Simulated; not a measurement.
# GaCu3: tests of the settings

The task, for GaCu3: test the k-point mesh on the displaced cell.

Program: an electronic-structure code. Level of theory: DFT PBEsol, scalar-relativistic, plane waves, PAW. These are calculated values, not measurements.

**1. The structure to begin with**

It takes space group Pm-3m (No. 221, cubic). Conventional cell: a = 3.645 Å, b = 3.645 Å, c = 3.645 Å, α = 90.00°, β = 90.00°, γ = 90.00°. Around Ga (site symmetry m-3m) lie 12 Cu at 2.58 Å. Cu (site symmetry 4/mmm) has 4 Ga at 2.58 Å and 8 Cu at 2.58 Å as nearest neighbours.

Structure file:

```
CELL_PARAMETERS angstrom
3.64539 0.00000 0.00000
0.00000 3.64539 0.00000
0.00000 0.00000 3.64539
ATOMIC_POSITIONS crystal
Ga 0.00000 0.00000 0.00000
Cu 0.50000 0.00000 0.50000
Cu 0.50000 0.50000 0.00000
Cu 0.00000 0.50000 0.50000
```

The structure comes from the Materials Project (structure only); it is used as listed.

**2. The base run, which the others are set against**

Contents of input.yaml:

```yaml
crystal:
  lattice:
    - [3.64539486, 0.0, 0.0]
    - [0.0, 3.64539486, 0.0]
    - [0.0, 0.0, 3.64539486]
  atoms:
    - { symbol: Ga, position: [0.0, 0.0, 0.0] }
    - { symbol: Cu, position: [0.5, 0.0, 0.5] }
    - { symbol: Cu, position: [0.5, 0.5, 0.0] }
    - { symbol: Cu, position: [0.0, 0.5, 0.5] }
basis:
  ecutwfc: 420
kpoints:
  mp_grid: { grid: [12, 12, 12] }
hamiltonian:
  xc: pbesol
scf:
  occupations: { method: gaussian, width: 0.1 }
output:
  forces: true
  stress: true
  eigenvalues: true
  populations: true
```

It was run beforehand and gave: -5877.4927 eV/atom at zero smearing, pressure -1.31 GPa, largest force 0.000 eV/Å, no gap on the mesh, in 8 SCF cycles and 3.1 s.

The runs on the displaced cell use a copy made earlier, with the atoms moved and the axes strained (about 1 %) at random, so that forces and shear stress do not vanish.

**3. K-point mesh on the displaced cell set to 1×1×1**

Contents of input.yaml:

```yaml
crystal:
  lattice:
    - [3.6362651161, 0.0329963284, 0.0070652234]
    - [0.0329963284, 3.6839876537, 0.008479941]
    - [0.0070652234, 0.008479941, 3.6170912864]
  atoms:
    - { symbol: Ga, position: [-0.0123846424, -0.0010299657, -0.0028663999] }
    - { symbol: Cu, position: [0.4918221219, -0.0008945843, 0.4816485836] }
    - { symbol: Cu, position: [0.4851765392, 0.501253572, 0.0089494189] }
    - { symbol: Cu, position: [-0.0020239418, 0.4803277022, 0.5004277001] }
basis:
  ecutwfc: 420
kpoints:
  mp_grid: { grid: [1, 1, 1] }
hamiltonian:
  xc: pbesol
scf:
  occupations: { method: gaussian, width: 0.1 }
output:
  forces: true
  stress: true
  eigenvalues: true
```

Output, shortened:

```text
Warning: RAYON_NUM_THREADS=2 ignored (pool sized by the plan → 2); use --threads N
[...]
Pseudopotentials: kind: paw
Pseudopotential: Ga, paw, valence charge 13, recommended cutoff 420 eV (normal), Ga.paw
Pseudopotential: Cu, paw, valence charge 19, recommended cutoff 420 eV (normal), Cu.paw
Functional definition: PBEsol
[...]
Crystal: 4 atoms, lattice volume = 48.450 Å³
Basis set: ecut = 420 eV, 941 PW (Γ), exchange–correlation on 50×50×50 points (8 copies of the dense FFT grid, shifted against one another)
Bands: 42, of which v1, the nominal top of the filled ones, is band 35 counted from 1 (34 counted from 0)
Symmetry: 1 space group operations
Space group: P1 (ITA 1), of the structure as read, at distance tolerance 3.6e-5 Å
k-points: 1
[...]
SCF iter   1: F=—  HF=-23501.999264 eV  |F-HF|=—  |Δ(HF+E_count)|=         —  Δρ=4.14e-2  dr2=4.72e-1  ethr=1.77e-3  ⟨swp⟩=5.0  Hψ=139  notcnv=0
[...]
SCF iter  13: F=-23501.870545 eV  HF=-23501.870545 eV  |F-HF|=7.51e-9  |Δ(HF+E_count)|=   2.55e-8  Δρ=6.13e-6  dr2=1.86e-8  ethr=1.43e-10  ⟨swp⟩=5.0  Hψ=159  notcnv=0
[...]
SCF converged after 13 iterations
Free energy (F): -23501.870545 eV
[...]
E sigma→0 (E₀):  -23501.823358 eV
Entropy (-TS):   -0.094374 eV (-23.593 meV/atom)
Fermi energy:    16.106656 eV
[...]
--- Forces (eV/Å), atoms counted from 1 ---
  atom   1  Ga     0.02598319    -0.21093043    -0.14341010
  atom   2  Cu     0.11339006    -0.22575402    -0.59503851
  atom   3  Cu    -0.01803638     0.09946578     0.34818572
  atom   4  Cu    -0.12134539     0.33721532     0.39026468
[...]
--- Stress (GPa, compression-positive) ---
       25.369280      -2.861385      -0.703512
       -2.861386      57.538995      -0.396956
       -0.703513      -0.396955     -33.381219
  P = ⅓ Tr σ = 16.5090 GPa (165.090 kbar)
--- Band table (eV) ---
[...]
```

Run time: 0.44 s. Hardware: 2 threads of an x86-64 CPU, shared host; peak memory 0.35 GiB.

This run gives -5875.4558 eV/atom at zero smearing, pressure 16.51 GPa, largest force 0.646 eV/Å and a gap of 0.08 eV on the mesh.

**4. K-point mesh on the displaced cell: 2×2×2**

input.yaml: that of step 3 with these lines changed.

```diff
@@ -13,3 +13,3 @@
 kpoints:
-  mp_grid: { grid: [1, 1, 1] }
+  mp_grid: { grid: [2, 2, 2] }
 hamiltonian:
```

Output, shortened:

```text
Warning: RAYON_NUM_THREADS=2 ignored (pool sized by the plan → 2); use --threads N
[...]
[... 4 set-up lines as earlier in the session ...]
[...]
Crystal: 4 atoms, lattice volume = 48.450 Å³
Basis set: ecut = 420 eV, 941 PW (Γ), exchange–correlation on 50×50×50 points (8 copies of the dense FFT grid, shifted against one another)
Bands: 42, of which v1, the nominal top of the filled ones, is band 35 counted from 1 (34 counted from 0)
[... 2 set-up lines as earlier in the session ...]
k-points: 8
[...]
SCF iter   1: F=—  HF=-23510.832693 eV  |F-HF|=—  |Δ(HF+E_count)|=         —  Δρ=7.65e-3  dr2=5.44e-2  ethr=1.77e-3  ⟨swp⟩=6.5  Hψ=1245  notcnv=0  defer=2
[...]
SCF iter   8: F=-23510.808358 eV  HF=-23510.808358 eV  |F-HF|=9.65e-9  |Δ(HF+E_count)|=   4.31e-7  Δρ=7.81e-6  dr2=3.48e-8  ethr=1.43e-10  ⟨swp⟩=3.9  Hψ=1542  notcnv=0
[...]
SCF converged after 8 iterations
Free energy (F): -23510.808358 eV
[...]
E sigma→0 (E₀):  -23510.806340 eV
Entropy (-TS):   -0.004035 eV (-1.009 meV/atom)
Fermi energy:    15.880280 eV
[...]
--- Forces (eV/Å), atoms counted from 1 ---
  atom   1  Ga     0.01476554    -0.19958813    -0.14693737
  atom   2  Cu     0.06420298    -0.22824566     0.36641173
  atom   3  Cu     0.13316319    -0.01817428    -0.33998906
  atom   4  Cu    -0.21212303     0.44601391     0.12052255
[...]
--- Stress (GPa, compression-positive) ---
       -7.016849      -1.828835      -0.588324
       -1.828835       4.865663      -0.399344
       -0.588323      -0.399345      -7.047663
  P = ⅓ Tr σ = -3.0663 GPa (-30.663 kbar)
--- Band table (eV; the first three rows and the last of 8) ---
[...]
```

It took 0.57 s on 2 threads of an x86-64 CPU, shared host; peak memory 0.38 GiB.

Result: -5877.7016 eV/atom at zero smearing, pressure -3.07 GPa, largest force 0.508 eV/Å and no gap on the mesh.

**5. K-point mesh on the displaced cell set to 4×4×4**

input.yaml: that of step 4 with these lines changed.

```diff
@@ -13,3 +13,3 @@
 kpoints:
-  mp_grid: { grid: [2, 2, 2] }
+  mp_grid: { grid: [4, 4, 4] }
 hamiltonian:
```

Output, shortened:

```text
Warning: RAYON_NUM_THREADS=2 ignored (pool sized by the plan → 2); use --threads N
[...]
[... 4 set-up lines as earlier in the session ...]
[...]
Crystal: 4 atoms, lattice volume = 48.450 Å³
Basis set: ecut = 420 eV, 941 PW (Γ), exchange–correlation on 50×50×50 points (8 copies of the dense FFT grid, shifted against one another)
Bands: 42, of which v1, the nominal top of the filled ones, is band 35 counted from 1 (34 counted from 0)
[... 2 set-up lines as earlier in the session ...]
k-points: 36 of 64 (time reversal used)
[...]
SCF iter   1: F=—  HF=-23509.933556 eV  |F-HF|=—  |Δ(HF+E_count)|=         —  Δρ=1.50e-2  dr2=6.63e-2  ethr=1.77e-3  ⟨swp⟩=5.6  Hψ=5051  notcnv=0  defer=29
[...]
SCF iter   8: F=-23509.916839 eV  HF=-23509.916839 eV  |F-HF|=9.43e-9  |Δ(HF+E_count)|=   3.51e-7  Δρ=8.14e-6  dr2=2.10e-8  ethr=1.43e-10  ⟨swp⟩=8.4  Hψ=7052  notcnv=0
[...]
SCF converged after 8 iterations
Free energy (F): -23509.916839 eV
[...]
E sigma→0 (E₀):  -23509.912294 eV
Entropy (-TS):   -0.009091 eV (-2.273 meV/atom)
Fermi energy:    16.618318 eV
[...]
--- Forces (eV/Å), atoms counted from 1 ---
  atom   1  Ga     0.03248999    -0.19494531    -0.14718544
  atom   2  Cu     0.04481691    -0.19548283     0.45821877
  atom   3  Cu     0.16920782    -0.00358010    -0.40087343
  atom   4  Cu    -0.24652469     0.39397763     0.08980140
[...]
--- Stress (GPa, compression-positive) ---
       -0.204580      -0.821474      -0.486219
       -0.821474      -1.133824      -0.278112
       -0.486219      -0.278112      -0.398042
  P = ⅓ Tr σ = -0.5788 GPa (-5.788 kbar)
--- Band table (eV; the first three rows and the last of 36) ---
[...]
```

It took 1.9 s on 2 threads of an x86-64 CPU, shared host; peak memory 0.41 GiB.

Read-out: -5877.4781 eV/atom at zero smearing, pressure -0.58 GPa, largest force 0.500 eV/Å and no gap on the mesh.

**6. K-point mesh on the displaced cell: 6×6×6**

input.yaml: that of step 5 with these lines changed.

```diff
@@ -13,3 +13,3 @@
 kpoints:
-  mp_grid: { grid: [4, 4, 4] }
+  mp_grid: { grid: [6, 6, 6] }
 hamiltonian:
```

Output, shortened:

```text
Warning: RAYON_NUM_THREADS=2 ignored (pool sized by the plan → 2); use --threads N
[...]
[... 4 set-up lines as earlier in the session ...]
[...]
Crystal: 4 atoms, lattice volume = 48.450 Å³
Basis set: ecut = 420 eV, 941 PW (Γ), exchange–correlation on 50×50×50 points (8 copies of the dense FFT grid, shifted against one another)
Bands: 42, of which v1, the nominal top of the filled ones, is band 35 counted from 1 (34 counted from 0)
[... 2 set-up lines as earlier in the session ...]
k-points: 112 of 216 (time reversal used)
[...]
SCF iter   1: F=—  HF=-23509.952728 eV  |F-HF|=—  |Δ(HF+E_count)|=         —  Δρ=1.57e-2  dr2=6.09e-2  ethr=1.77e-3  ⟨swp⟩=5.3  Hψ=15576  notcnv=0  defer=75
[...]
SCF iter   8: F=-23509.937762 eV  HF=-23509.937762 eV  |F-HF|=8.04e-9  |Δ(HF+E_count)|=   4.25e-8  Δρ=4.80e-6  dr2=1.34e-8  ethr=1.43e-10  ⟨swp⟩=7.9  Hψ=21142  notcnv=0
[...]
SCF converged after 8 iterations
Free energy (F): -23509.937762 eV
[...]
E sigma→0 (E₀):  -23509.936072 eV
Entropy (-TS):   -0.003380 eV (-0.845 meV/atom)
Fermi energy:    16.537612 eV
[...]
--- Forces (eV/Å), atoms counted from 1 ---
  atom   1  Ga     0.02422594    -0.19752521    -0.15676323
  atom   2  Cu     0.04610572    -0.20473758     0.47572524
  atom   3  Cu     0.17696549    -0.00785198    -0.40809039
  atom   4  Cu    -0.24729127     0.41011302     0.08913445
[...]
--- Stress (GPa, compression-positive) ---
       -0.642838      -1.598625      -0.588567
       -1.598625      -1.311551      -0.394320
       -0.588567      -0.394320      -0.208877
  P = ⅓ Tr σ = -0.7211 GPa (-7.211 kbar)
--- Band table (eV; the first three rows and the last of 112) ---
[...]
```

Run time: 5.4 s. Hardware: 2 threads of an x86-64 CPU, shared host; peak memory 0.5 GiB.

Read-out: -5877.4840 eV/atom at zero smearing, pressure -0.72 GPa, largest force 0.520 eV/Å and no gap on the mesh.

**7. Summary: the k-point mesh on the displaced cell**

ΔE: energy per atom at zero smearing, less that of the run at 8×8×8. Pressure is positive in compression.

```
 mesh  ΔE (meV/atom)  pressure (GPa)  largest change of a force component (eV/Å)  gap on the mesh (eV)  irreducible points  SCF cycles  CPU time
1×1×1           2025           16.51                                       1.059                 0.085                   1          13    0.71 s
2×2×2           -220           -3.07                                       0.097                  none                   8           8       1 s
4×4×4           3.21           -0.58                                       0.013                  none                  36           8     3.5 s
6×6×6          -2.73           -0.72                                       0.012                  none                 112           8      10 s
8×8×8           0.00           -0.74                                       0.000                  none                 260           8      24 s
```

The times were taken beside other jobs on the same host; read them as orders of magnitude.

**8. Results**

```
                                                                  quantity                      value
k-point mesh on the displaced cell: within 10 and 1 meV/atom of 8×8×8 from  4×4×4; none of the others
```

In words: The last step in the k-point mesh on the displaced cell still changes the energy by 2.73 meV/atom: the series is not settled to 1 meV/atom. The gaps on the coarsest meshes are artefacts of sampling: the crystal is a metal on the dense ones. The error changes sign along the series, since a k mesh isn't variational, and a metal needs dense meshes to resolve its Fermi surface. Forces come within 0.01 eV/Å only at the reference itself.
